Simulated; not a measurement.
# AlB3Sb4: from a guess to a relaxed structure

Where does this trial cell of AlB3Sb4 go when cell and atoms are let free?

Method: DFT PBE, scalar-relativistic, plane waves, PAW.

### 1 The structure to begin with

The structure is orthorhombic, space group Amm2 (No. 38). Conventional cell: a = 3.832 Å, b = 7.664 Å, c = 10.839 Å, α = 90.00°, β = 90.00°, γ = 90.00°. Al (site symmetry mm2) has 4 Sb at 2.35 Å as nearest neighbours. B (site symmetry m) is surrounded by 4 Sb at 2.35 Å. B (site symmetry mm2) is surrounded by 4 Sb at 2.35 Å. Sb (site symmetry mm2) is surrounded by 2 Al at 2.35 Å and 2 B at 2.35 Å. Sb (site symmetry m) has 3 B at 2.35 Å and 1 Al at 2.35 Å as nearest neighbours. Sb (site symmetry mm2) has 4 B at 2.35 Å as nearest neighbours.

Coordinates:

```cif
data_structure
_symmetry_space_group_name_H-M 'P 1'
_symmetry_Int_Tables_number 1
_cell_length_a 3.8320
_cell_length_b 6.6372
_cell_length_c 6.6372
_cell_angle_alpha 70.529
_cell_angle_beta 90.000
_cell_angle_gamma 90.000
_cell_volume 159.16
loop_
_atom_site_label
_atom_site_type_symbol
_atom_site_fract_x
_atom_site_fract_y
_atom_site_fract_z
_atom_site_occupancy
Al1 Al 0.00000 0.00000 0.00000 1
B1 B 0.50000 0.50000 0.00000 1
B2 B 0.50000 0.00000 0.50000 1
B3 B 0.00000 0.50000 0.50000 1
Sb1 Sb 0.50000 0.87500 0.87500 1
Sb2 Sb 0.00000 0.37500 0.87500 1
Sb3 Sb 0.00000 0.87500 0.37500 1
Sb4 Sb 0.50000 0.37500 0.37500 1
```

The start is an ordering of an alloy on its end members' structure types: elements ordered on the sites of the AlSb type, B/Al on Al (Amm2, No. 38).

### 2 Probe: one point on a coarse mesh

Contents of input.yaml:

```yaml
crystal:
  lattice:
    - [3.83200421, 0.0, 0.0]
    - [0.0, 3.83200421, 5.41927232]
    - [0.0, -3.83200421, 5.41927232]
  atoms:
    - { symbol: Al, position: [0.0, 0.0, 0.0] }
    - { symbol: B, position: [0.5, 0.5, 0.0] }
    - { symbol: B, position: [0.5, 0.0, 0.5] }
    - { symbol: B, position: [0.0, 0.5, 0.5] }
    - { symbol: Sb, position: [0.5, 0.875, 0.875] }
    - { symbol: Sb, position: [0.0, 0.375, 0.875] }
    - { symbol: Sb, position: [0.0, 0.875, 0.375] }
    - { symbol: Sb, position: [0.5, 0.375, 0.375] }
basis:
  ecutwfc: 420
kpoints:
  mp_grid: { grid: [4, 4, 4] }
hamiltonian:
  xc: pbe
scf:
  occupations: { method: gaussian, width: 0.1 }
  lower_state_search: "off"
output:
  forces: true
  stress: true
  eigenvalues: true
```

Started as:

```sh
$ dft run input.yaml --threads 1 --pin off --max-ram 2560MiB --backend cpu --events-out ev --progress --plain --runs-dir out
```

Standard output (excerpt; [...] marks lines left out):

```text
[...]
SCF converged after 8 iterations
Free energy (F): -26938.550002 eV
[...]
E sigma→0 (E₀):  -26938.549764 eV
Entropy (-TS):   -0.000478 eV (-0.060 meV/atom)
Fermi energy:    9.889338 eV
[...]
--- Forces (eV/Å), atoms counted from 1 ---
  atom   1  Al     0.00000000     0.00000000    -0.26286724
  atom   2  B      0.00000000     0.09289734    -0.00636553
  atom   3  B      0.00000000    -0.09289734    -0.00636553
  atom   4  B      0.00000000     0.00000000     0.07910433
  atom   5  Sb     0.00000000     0.00000000    -4.39838982
  atom   6  Sb     0.00000000     3.23263127     2.28925625
  atom   7  Sb     0.00000000    -3.23263127     2.28925625
  atom   8  Sb     0.00000000     0.00000000     0.01635500
[...]
--- Stress (GPa, compression-positive) ---
        8.741967       0.000000       0.000000
        0.000000       7.991233       0.000000
        0.000000       0.000000       7.469791
  P = ⅓ Tr σ = 8.0677 GPa (80.677 kbar)
--- Band table (eV; the first three rows and the last of 21) ---
[...]
```

Run time: 21 s. Hardware: 1 thread of Intel Xeon at 2.50GHz (Skylake/Cascade Lake), shared host; peak memory 0.43 GiB.

The probe gives pressure 8.1 GPa, largest force 4.40 eV/Å, gap on this mesh 0.23 eV. A guess like this is first relaxed loosely on the coarse mesh.

### 3 A loose first relaxation

Edit input.yaml of step 2 so:

```diff
@@ -27 +27,6 @@
   eigenvalues: true
+relax:
+  adjacent_minimum: "off"
+  f_tol: 0.04
+  max_steps: 70
+  cell: { stress_tol: 0.4 }
```

Started as:

```sh
$ dft run input.yaml --threads 1 --pin off --max-ram 2560MiB --backend cpu --events-out ev --progress --plain --runs-dir out
```

Standard output:

```text
Warning: RAYON_NUM_THREADS=1 ignored (pool sized by the plan → 1); use --threads N
Engine: dft, x86_64-unknown-linux-gnu
Pseudopotentials: kind: paw
Pseudopotential: Al, paw, valence charge 3, recommended cutoff 420 eV (normal), Al.paw
Pseudopotential: B, paw, valence charge 3, recommended cutoff 420 eV (normal), B.paw
Pseudopotential: Sb, paw, valence charge 15, recommended cutoff 420 eV (normal), Sb.paw
Functional definition: PBE
  parameter kappa = 0.804
  parameter beta = 0.06672455060314922
  exchange = pbe_x(kappa = kappa, mu = beta*pi^2/3)
  correlation = pbe_c(beta = beta)
Crystal: 8 atoms, lattice volume = 159.156 Å³
Basis set: ecut = 420 eV, 3095 PW (Γ), exchange–correlation on 54×90×90 points (8 copies of the dense FFT grid, shifted against one another)
Bands: 44, of which v1, the nominal top of the filled ones, is band 36 counted from 1 (35 counted from 0)
Symmetry: 4 space group operations
Space group: Amm2 (ITA 38), of the structure as read, at distance tolerance 5.4e-5 Å
k-points: 21 of 64 (time reversal used)
Non-local potential: Al, projectors of the file, l = 0: 2, l = 1: 2, l = 2: 1
Non-local potential: B, projectors of the file, l = 0: 2, l = 1: 2, l = 2: 1
Non-local potential: Sb, projectors of the file, l = 0: 2, l = 1: 2, l = 2: 2, l = 3: 2
PAW form: soft (Blöchl's): semilocal exchange-correlation on the pseudo side does not see the compensation charge
PAW one-centre angular grid: Al, 110 points (default); XC on 64 Gauss nodes
PAW one-centre angular grid: B, 110 points (default); XC on 64 Gauss nodes
PAW one-centre angular grid: Sb, 590 points (default); XC on 64 Gauss nodes
Initial density: superposition of atomic densities (neutral atoms: chi_scale 0, normalization atom), corrected by the library's trained network
Initial wavefunctions: pseudopotential atomic-orbital guess
Functional: x = pbe(κ = 0.804, μ = 0.2195149727645171), c = pbe(β = 0.06672455060314922)
SCF iter   1: F=—  HF=-26938.555659 eV  |F-HF|=—  |Δ(HF+E_count)|=         —  Δρ=2.37e-3  dr2=2.31e-2  ethr=1.77e-3  ⟨swp⟩=6.7  Hψ=4029  notcnv=0
preconditioner: auto → Resta (q_TF=auto, 2.390 Å⁻¹)  ε∞=4.9  [insulator: Δε(μ)=0.194 eV  Ē_g=8.455 eV  σ=0.100 eV  W_gap=0.83  n_scr=36 (ndim 8)  ℏωp=16.7 eV  f_vac=0.006  D(μ)=0.14/eV (n_scr^D=0)  ε∞_Penn≈4.9]
SCF iter   2: F=—  HF=-26938.550964 eV  |F-HF|=—  |Δ(HF+E_count)|=   4.69e-3  Δρ=1.29e-3  dr2=7.05e-3  ethr=3.20e-5  ⟨swp⟩=2.0  Hψ=1844  notcnv=0
SCF iter   3: F=—  HF=-26938.550055 eV  |F-HF|=—  |Δ(HF+E_count)|=   9.09e-4  Δρ=5.44e-4  dr2=8.19e-4  ethr=9.79e-6  ⟨swp⟩=2.2  Hψ=1220  notcnv=0
SCF iter   4: F=—  HF=-26938.550018 eV  |F-HF|=—  |Δ(HF+E_count)|=   3.63e-5  Δρ=2.34e-4  dr2=1.39e-4  ethr=1.14e-6  ⟨swp⟩=2.6  Hψ=1457  notcnv=0
SCF iter   5: F=—  HF=-26938.550068 eV  |F-HF|=—  |Δ(HF+E_count)|=   4.91e-5  Δρ=6.24e-5  dr2=1.08e-5  ethr=1.93e-7  ⟨swp⟩=2.0  Hψ=1595  notcnv=0
SCF iter   6: F=—  HF=-26938.550002 eV  |F-HF|=—  |Δ(HF+E_count)|=   6.52e-5  Δρ=3.27e-5  dr2=2.00e-6  ethr=1.50e-8  ⟨swp⟩=2.0  Hψ=1191  notcnv=0
SCF iter   7: F=—  HF=-26938.550002 eV  |F-HF|=—  |Δ(HF+E_count)|=   5.48e-8  Δρ=8.68e-6  dr2=1.60e-7  ethr=2.77e-9  ⟨swp⟩=2.0  Hψ=1625  notcnv=0
SCF iter   8: F=-26938.550002 eV  HF=-26938.550002 eV  |F-HF|=1.06e-9  |Δ(HF+E_count)|=   3.92e-8  Δρ=1.66e-6  dr2=6.90e-9  ethr=1.39e-10  ⟨swp⟩=10.5  Hψ=3837  notcnv=0
SCF 1 converged in 8 iterations: F = -26938.550002 eV  dr2 = 6.90e-9
relax step   1: F+E_penalty+E_count = -26938.55000250 eV  Δ(F+E_penalty+E_count) = +0.000e0 eV  max|allowed force component| = 4.398e0 eV/Å  Δτ_max = 0.0000 Å  P = +8.068 GPa  Ω = 159.156 Å³  (8 SCF iters, dr2 threshold 1.00e-7 eV, accepted)
Crystal: 8 atoms, lattice volume = 164.382 Å³
Basis set: ecut = 420 eV, 3219 PW (Γ), exchange–correlation on 54×90×90 points (8 copies of the dense FFT grid, shifted against one another)
Initial density: handed on by an earlier stage of this run
Initial wavefunctions: those handed on with the density
iter 1 solved again at ethr=1.68e-4 eV; its pass at ethr=3.10e-3 eV (dr2=1.21e-1 eV) is discarded
SCF iter   1: F=—  HF=-26939.759758 eV  |F-HF|=—  |Δ(HF+E_count)|=         —  Δρ=1.02e-2  dr2=1.26e-1  ethr=1.68e-4  ⟨swp⟩=1.3  Hψ=4825  notcnv=0
preconditioner: auto → Resta (q_TF=auto, 2.378 Å⁻¹)  ε∞=4.9  [insulator: Δε(μ)=0.201 eV  Ē_g=8.330 eV  σ=0.100 eV  W_gap=0.84  n_scr=36 (ndim 8)  ℏωp=16.4 eV  f_vac=0.007  D(μ)=0.17/eV (n_scr^D=0)  ε∞_Penn≈4.9]
SCF iter   2: F=—  HF=-26939.733266 eV  |F-HF|=—  |Δ(HF+E_count)|=   2.65e-2  Δρ=5.22e-3  dr2=3.58e-2  ethr=1.68e-4  ⟨swp⟩=2.4  Hψ=1358  notcnv=0
SCF iter   3: F=—  HF=-26939.727656 eV  |F-HF|=—  |Δ(HF+E_count)|=   5.61e-3  Δρ=1.04e-3  dr2=2.47e-3  ethr=4.97e-5  ⟨swp⟩=2.0  Hψ=1122  notcnv=0
SCF iter   4: F=—  HF=-26939.727893 eV  |F-HF|=—  |Δ(HF+E_count)|=   2.37e-4  Δρ=2.72e-4  dr2=1.88e-4  ethr=3.43e-6  ⟨swp⟩=2.0  Hψ=1213  notcnv=0
SCF iter   5: F=—  HF=-26939.728005 eV  |F-HF|=—  |Δ(HF+E_count)|=   1.12e-4  Δρ=8.26e-5  dr2=2.36e-5  ethr=2.62e-7  ⟨swp⟩=2.0  Hψ=1261  notcnv=0
SCF iter   6: F=—  HF=-26939.728015 eV  |F-HF|=—  |Δ(HF+E_count)|=   9.83e-6  Δρ=2.81e-5  dr2=2.17e-6  ethr=3.28e-8  ⟨swp⟩=2.0  Hψ=1251  notcnv=0
SCF iter   7: F=-26939.728016 eV  HF=-26939.728016 eV  |F-HF|=1.31e-7  |Δ(HF+E_count)|=   7.16e-7  Δρ=7.91e-6  dr2=1.27e-7  ethr=1.11e-9  ⟨swp⟩=8.3  Hψ=4019  notcnv=0
SCF 2 converged in 7 iterations: F = -26939.728016 eV  dr2 = 1.27e-7
relax step   2: F+E_penalty+E_count = -26939.72801596 eV  Δ(F+E_penalty+E_count) = -1.178e0 eV  max|allowed force component| = 2.791e-1 eV/Å  Δτ_max = 0.1952 Å  P = +2.728 GPa  Ω = 164.382 Å³  energy of the carried Pulay correction = -2.395e-3 eV  (7 SCF iters, dr2 threshold 8.00e-7 eV, accepted)
Crystal: 8 atoms, lattice volume = 169.338 Å³
Basis set: ecut = 420 eV, 3323 PW (Γ), exchange–correlation on 54×90×90 points (8 copies of the dense FFT grid, shifted against one another)
iter 1 solved again at ethr=4.36e-5 eV; its pass at ethr=3.10e-3 eV (dr2=3.14e-2 eV) is discarded
SCF iter   1: F=—  HF=-26939.801878 eV  |F-HF|=—  |Δ(HF+E_count)|=         —  Δρ=3.24e-3  dr2=3.30e-2  ethr=4.36e-5  ⟨swp⟩=1.3  Hψ=4561  notcnv=0
preconditioner: auto → Resta (q_TF=auto, 2.366 Å⁻¹)  ε∞=4.9  [insulator: Δε(μ)=0.268 eV  Ē_g=8.179 eV  σ=0.100 eV  W_gap=0.53  n_scr=36 (ndim 8)  ℏωp=16.1 eV  f_vac=0.008  D(μ)=0.47/eV (n_scr^D=0)  ε∞_Penn≈4.9]
SCF iter   2: F=—  HF=-26939.793932 eV  |F-HF|=—  |Δ(HF+E_count)|=   7.95e-3  Δρ=1.34e-3  dr2=5.62e-3  ethr=4.36e-5  ⟨swp⟩=2.0  Hψ=1132  notcnv=0
SCF iter   3: F=—  HF=-26939.792886 eV  |F-HF|=—  |Δ(HF+E_count)|=   1.05e-3  Δρ=4.08e-4  dr2=5.31e-4  ethr=7.81e-6  ⟨swp⟩=2.0  Hψ=1175  notcnv=0
SCF iter   4: F=—  HF=-26939.792939 eV  |F-HF|=—  |Δ(HF+E_count)|=   5.33e-5  Δρ=1.11e-4  dr2=3.94e-5  ethr=7.37e-7  ⟨swp⟩=2.0  Hψ=1259  notcnv=0
SCF iter   5: F=—  HF=-26939.792966 eV  |F-HF|=—  |Δ(HF+E_count)|=   2.72e-5  Δρ=3.51e-5  dr2=3.33e-6  ethr=5.47e-8  ⟨swp⟩=2.0  Hψ=1264  notcnv=0
SCF iter   6: F=-26939.792970 eV  HF=-26939.792970 eV  |F-HF|=1.95e-8  |Δ(HF+E_count)|=   3.18e-6  Δρ=1.26e-5  dr2=4.98e-7  ethr=1.11e-9  ⟨swp⟩=7.8  Hψ=3959  notcnv=0
SCF 3 converged in 6 iterations: F = -26939.792970 eV  dr2 = 4.98e-7
relax step   3: F+E_penalty+E_count = -26939.79296963 eV  Δ(F+E_penalty+E_count) = -6.495e-2 eV  max|allowed force component| = 1.377e-1 eV/Å  Δτ_max = 0.0263 Å  P = +0.315 GPa  Ω = 169.338 Å³  energy of the carried Pulay correction = -4.596e-3 eV  (6 SCF iters, dr2 threshold 8.00e-7 eV, accepted)
Crystal: 8 atoms, lattice volume = 170.148 Å³
Basis set: ecut = 420 eV, 3343 PW (Γ), exchange–correlation on 54×90×90 points (8 copies of the dense FFT grid, shifted against one another)
iter 1 solved again at ethr=1.11e-6 eV; its pass at ethr=3.10e-3 eV (dr2=7.97e-4 eV) is discarded
SCF iter   1: F=—  HF=-26939.796166 eV  |F-HF|=—  |Δ(HF+E_count)|=         —  Δρ=6.63e-4  dr2=1.02e-3  ethr=1.11e-6  ⟨swp⟩=3.0  Hψ=4427  notcnv=0
preconditioner: auto → Kerker (q_TF=auto, 2.364 Å⁻¹)  [metal: Δε(μ)=0.079 eV  Ē_g=8.156 eV  σ=0.100 eV  W_gap=0.42  n_scr=36 (ndim 8)  ℏωp=16.1 eV  f_vac=0.006  D(μ)=0.39/eV (n_scr^D=0)]
SCF iter   2: F=—  HF=-26939.795977 eV  |F-HF|=—  |Δ(HF+E_count)|=   1.89e-4  Δρ=3.40e-4  dr2=2.78e-4  ethr=1.11e-6  ⟨swp⟩=2.0  Hψ=1065  notcnv=0
SCF iter   3: F=—  HF=-26939.795912 eV  |F-HF|=—  |Δ(HF+E_count)|=   6.52e-5  Δρ=7.96e-5  dr2=2.36e-5  ethr=3.87e-7  ⟨swp⟩=2.0  Hψ=1162  notcnv=0
SCF iter   4: F=—  HF=-26939.795912 eV  |F-HF|=—  |Δ(HF+E_count)|=   9.25e-7  Δρ=2.65e-5  dr2=2.32e-6  ethr=3.27e-8  ⟨swp⟩=2.0  Hψ=1204  notcnv=0
SCF iter   5: F=-26939.795913 eV  HF=-26939.795913 eV  |F-HF|=9.65e-8  |Δ(HF+E_count)|=   7.88e-7  Δρ=1.00e-5  dr2=3.04e-7  ethr=1.11e-9  ⟨swp⟩=7.1  Hψ=4036  notcnv=0
SCF 4 converged in 5 iterations: F = -26939.795913 eV  dr2 = 3.04e-7
relax step   4: F+E_penalty+E_count = -26939.79591333 eV  Δ(F+E_penalty+E_count) = -2.944e-3 eV  max|allowed force component| = 3.519e-2 eV/Å  Δτ_max = 0.0106 Å  P = -0.014 GPa  Ω = 170.148 Å³  energy of the carried Pulay correction = -4.949e-3 eV  (5 SCF iters, dr2 threshold 8.00e-7 eV, accepted)
Basis set: ecut = 420 eV, 3343 PW (Γ), exchange–correlation on 54×96×96 points (8 copies of the dense FFT grid, shifted against one another)
Initial wavefunctions: pseudopotential atomic-orbital guess (no wavefunctions were taken with the density)
iter 1 solved again at ethr=7.97e-7 eV; its pass at ethr=3.10e-3 eV (dr2=5.74e-4 eV) is discarded
SCF iter   1: F=—  HF=-26939.801491 eV  |F-HF|=—  |Δ(HF+E_count)|=         —  Δρ=8.76e-5  dr2=1.91e-6  ethr=7.97e-7  ⟨swp⟩=2.9  Hψ=5845  notcnv=0
preconditioner: auto → Kerker (q_TF=auto, 2.364 Å⁻¹)  [metal: Δε(μ)=0.080 eV  Ē_g=8.155 eV  σ=0.100 eV  W_gap=0.42  n_scr=36 (ndim 8)  ℏωp=16.1 eV  f_vac=0.005  D(μ)=0.38/eV (n_scr^D=0)]
SCF iter   2: F=—  HF=-26939.801591 eV  |F-HF|=—  |Δ(HF+E_count)|=   1.00e-4  Δρ=4.70e-5  dr2=5.83e-7  ethr=2.66e-9  ⟨swp⟩=3.0  Hψ=1825  notcnv=0
SCF iter   3: F=—  HF=-26939.801596 eV  |F-HF|=—  |Δ(HF+E_count)|=   5.23e-6  Δρ=5.06e-6  dr2=7.05e-8  ethr=8.10e-10  ⟨swp⟩=2.0  Hψ=1264  notcnv=0
SCF iter   4: F=—  HF=-26939.801596 eV  |F-HF|=—  |Δ(HF+E_count)|=   2.89e-8  Δρ=2.00e-6  dr2=2.26e-8  ethr=9.79e-11  ⟨swp⟩=2.0  Hψ=1241  notcnv=0
SCF iter   5: F=—  HF=-26939.801596 eV  |F-HF|=—  |Δ(HF+E_count)|=   6.22e-9  Δρ=9.85e-7  dr2=5.17e-9  ethr=3.13e-11  ⟨swp⟩=2.0  Hψ=1346  notcnv=0
SCF iter   6: F=-26939.801596 eV  HF=-26939.801596 eV  |F-HF|=3.64e-10  |Δ(HF+E_count)|=   1.08e-9  Δρ=3.40e-7  dr2=4.98e-10  ethr=7.11e-12  ⟨swp⟩=5.9  Hψ=3207  notcnv=0
SCF 5 converged in 6 iterations: F = -26939.801596 eV  dr2 = 4.98e-10
relax step   5: F+E_penalty+E_count = -26939.80159624 eV  Δ(F+E_penalty+E_count) = -5.683e-3 eV  max|allowed force component| = 3.529e-2 eV/Å  Δτ_max = 0.0000 Å  P = +0.007 GPa  Ω = 170.148 Å³  stress off target by 3.75e-2 GPa  SCF on the basis re-selected at this cell (its energy is not comparable with the rows above)  (6 SCF iters)
basis re-selected at this cell: Δ(F+E_penalty+E_count) = -5.683e-3 eV, ΔP = +0.021 GPa vs the last step (what re-selecting the basis moved, of the pressure what is left beyond the Pulay correction that the steps carried, after the strain that the cell walked since its last selection, with what the two solves' SCF thresholds leave and, on support functions, any second-order correction that the steps lacked; it is no measure of the basis error at this ecutwfc). The dense FFT grid was sized anew with the basis: this SCF ran on 27×48×48 points, the steps before it on 27×45×45, so part of this shift can come from that change (see relax.cell in the input reference). This SCF's stress stands 3.75e-2 GPa from its target on what of the cell is left free (relax.cell.stress_tol is 4.00e-1 GPa) and its largest allowed force component is 3.53e-2 eV/Å (relax.f_tol is 4.00e-2 eV/Å): within both
SCF converged after 6 iterations
Free energy (F): -26939.801596 eV
Harris-Foulkes:  -26939.801596 eV  (|F-HF|=3.64e-10)
Internal energy: -26939.799681 eV  (E = F + TS)
E sigma→0 (E₀):  -26939.800639 eV
Entropy (-TS):   -0.001915 eV (-0.239 meV/atom)
Fermi energy:    9.261316 eV
--- Per-component energies (eV) ---
  E_band       = -696.423384
  E_kinetic    = 986.432367
  E_local      = -6982.041330  (includes V_loc(G=0)·N_el)
  E_nonlocal   = 1503.726449
  E_hartree    = 3162.624433
  E_xc         = -684.769249
  E_vxc        = -522.150017  (∫ρ·V_xc dr)
  E_paw        = -19014.901367  (= ΣΔE_a)
  E_vpaw       = -2007.639252  (= ΣTr[D̂ρ^β])
  E_aug_tail   = -0.000015  (compensation charges beyond the density's cutoff)
  E_ewald      = -5910.870969
  E_smearing   = -0.001915  (= −TS)
  E_closure    = -0.000000  (closes the sum)
  Σ components = -26939.801596   (vs F -26939.801596, Δ=0.00e0)
--- Forces (eV/Å), atoms counted from 1 ---
  atom   1  Al     0.00000000     0.00000000     0.01610033
  atom   2  B      0.00000000     0.03528954    -0.01850880
  atom   3  B      0.00000000    -0.03528954    -0.01850880
  atom   4  B      0.00000000    -0.00000000     0.00530107
  atom   5  Sb     0.00000000     0.00000000    -0.02393714
  atom   6  Sb     0.00000000     0.00021385     0.01290226
  atom   7  Sb     0.00000000    -0.00021385     0.01290226
  atom   8  Sb     0.00000000     0.00000000     0.01375042
  max |Σ_I F_I| component: 1.61e-6 eV/Å
--- Stress (GPa, compression-positive) ---
       -0.025177       0.000000       0.000000
        0.000000       0.037539       0.000000
        0.000000       0.000000       0.009261
  P = ⅓ Tr σ = 0.0072 GPa (0.072 kbar)
--- Band table (eV; the first three rows and the last of 21) ---
  k-point 0: bands = ["-20.5029", "-20.5001", "-20.4941", "-20.4896", "-20.4828", "-20.1789", "-20.1735", "-20.1670", "-20.1661", "-20.1607", "-20.1601", "-20.1506", "-20.1418", "-20.1417", "-20.1369", "-19.8303", "-19.8179", "-19.8148", "-19.7937", "-19.7693", "-3.8265", "-1.7771", "-1.5530", "-0.5187", "1.3754", "1.6800", "2.0186", "5.5666", "5.5693", "6.9815", "7.2053", "7.3762", "7.6347", "8.9043", "8.9432", "9.2323", "9.3127", "9.6531", "9.6551", "9.9685", "11.4202", "11.4517", "11.4772", "11.9862"]
  k-point 1: bands = ["-20.5028", "-20.5000", "-20.4940", "-20.4896", "-20.4827", "-20.1777", "-20.1729", "-20.1675", "-20.1668", "-20.1607", "-20.1601", "-20.1501", "-20.1428", "-20.1414", "-20.1372", "-19.8304", "-19.8180", "-19.8149", "-19.7937", "-19.7694", "-3.6440", "-2.2340", "-1.5380", "-0.7690", "1.7423", "2.0474", "2.8133", "5.0570", "5.7315", "6.1810", "6.8047", "7.2440", "7.4112", "7.5661", "8.6274", "8.9670", "9.7038", "9.8038", "10.4107", "10.8431", "11.6167", "11.8737", "11.8823", "12.2457"]
  k-point 2: bands = ["-20.5028", "-20.5000", "-20.4940", "-20.4896", "-20.4827", "-20.1762", "-20.1719", "-20.1686", "-20.1676", "-20.1608", "-20.1602", "-20.1495", "-20.1440", "-20.1409", "-20.1377", "-19.8304", "-19.8180", "-19.8149", "-19.7937", "-19.7694", "-3.2653", "-2.8513", "-1.4212", "-1.0493", "2.0633", "2.4931", "4.4016", "4.5974", "4.9774", "5.5817", "6.0385", "6.4303", "7.5580", "7.5860", "8.3170", "8.7209", "9.7953", "10.1678", "10.3503", "11.5056", "12.2233", "12.2972", "12.3683", "12.6498"]
  k-point 20: bands = ["-20.4998", "-20.4990", "-20.4942", "-20.4867", "-20.4813", "-20.1729", "-20.1679", "-20.1665", "-20.1656", "-20.1649", "-20.1485", "-20.1462", "-20.1429", "-20.1412", "-20.1409", "-19.8292", "-19.8200", "-19.8163", "-19.7776", "-19.7736", "-1.7258", "-1.6439", "-0.5459", "-0.5310", "1.0977", "1.4691", "1.7004", "2.4000", "5.5359", "5.5755", "5.6142", "5.6590", "6.9640", "7.4546", "7.5574", "7.7977", "9.3511", "9.4477", "9.7193", "10.0043", "10.1395", "10.8190", "12.4678", "12.5953"]
--- Relaxed structure (4 steps of the walk, 4 accepted, 1 SCFs on fresh bases) ---
  F+E_penalty+E_count = -26939.80159624 eV   max|allowed force component| = 3.529e-2 eV/Å   (the final SCF, on the basis selected at the relaxed cell)
  cell:  # Å, volume = 170.1485 Å³
    - [3.901605904336798, 0.0, 0.0]
    - [0.0, 3.92338340199906, 5.5576846396372135]
    - [0.0, -3.92338340199906, 5.5576846396372135]
  atoms:
    - { symbol: Al, position: [2.5914836549061843e-35, 0.00085739159047394, 0.00085739159047394] }
    - { symbol: B, position: [0.5, 0.5013890298376249, -0.002506139002831781] }
    - { symbol: B, position: [0.5, -0.002506139002831781, 0.5013890298376249] }
    - { symbol: B, position: [2.5914836549061843e-35, 0.5020963482210478, 0.5020963482210478] }
    - { symbol: Sb, position: [0.5, 0.8562612696785515, 0.8562612696785515] }
    - { symbol: Sb, position: [-7.460331733820834e-35, 0.39935689794559137, 0.8665356921013109] }
    - { symbol: Sb, position: [-7.460331733820834e-35, 0.8665356921013109, 0.39935689794559137] }
    - { symbol: Sb, position: [0.5, 0.37600950962823154, 0.37600950962823154] }
```

It took 2.1 min on 1 thread of Intel Xeon at 2.50GHz (Skylake/Cascade Lake), shared host; peak memory 0.46 GiB.

Relaxation path:

```
step  energy from step 1 (eV/cell)  largest force component (eV/Å)  pressure (GPa)  volume (Å³)
   1                        0.0000                          4.3984            8.07       159.16
   2                       -1.1780                          0.2791            2.73       164.38
   3                       -1.2430                          0.1377            0.32       169.34
   4                       -1.2459                          0.0352           -0.01       170.15
   5                       -1.2516                          0.0353            0.01       170.15
```

Step 1 is the start. Step 5 repeats the geometry before it on a plane-wave basis chosen anew for that cell, so its energy need not be comparable with the rows above.

Lengths and angles in the start's conventional setting:

|  | before | after | change |
| --- | --- | --- | --- |
| a (Å) | 3.832 | 3.902 | +1.8 % |
| b (Å) | 7.664 | 7.847 | +2.4 % |
| c (Å) | 10.839 | 11.115 | +2.6 % |
| volume (Å³/atom) | 19.89 | 21.27 | +6.9 % |
| shortest distance (Å) | 2.347 | 2.280 | -2.8 % |
| space group (0.01 Å) | Amm2 | Amm2 | same |

The run keeps the 4 symmetry operations of the start, so it could not have lowered the symmetry.

[end of part 1 of 2]
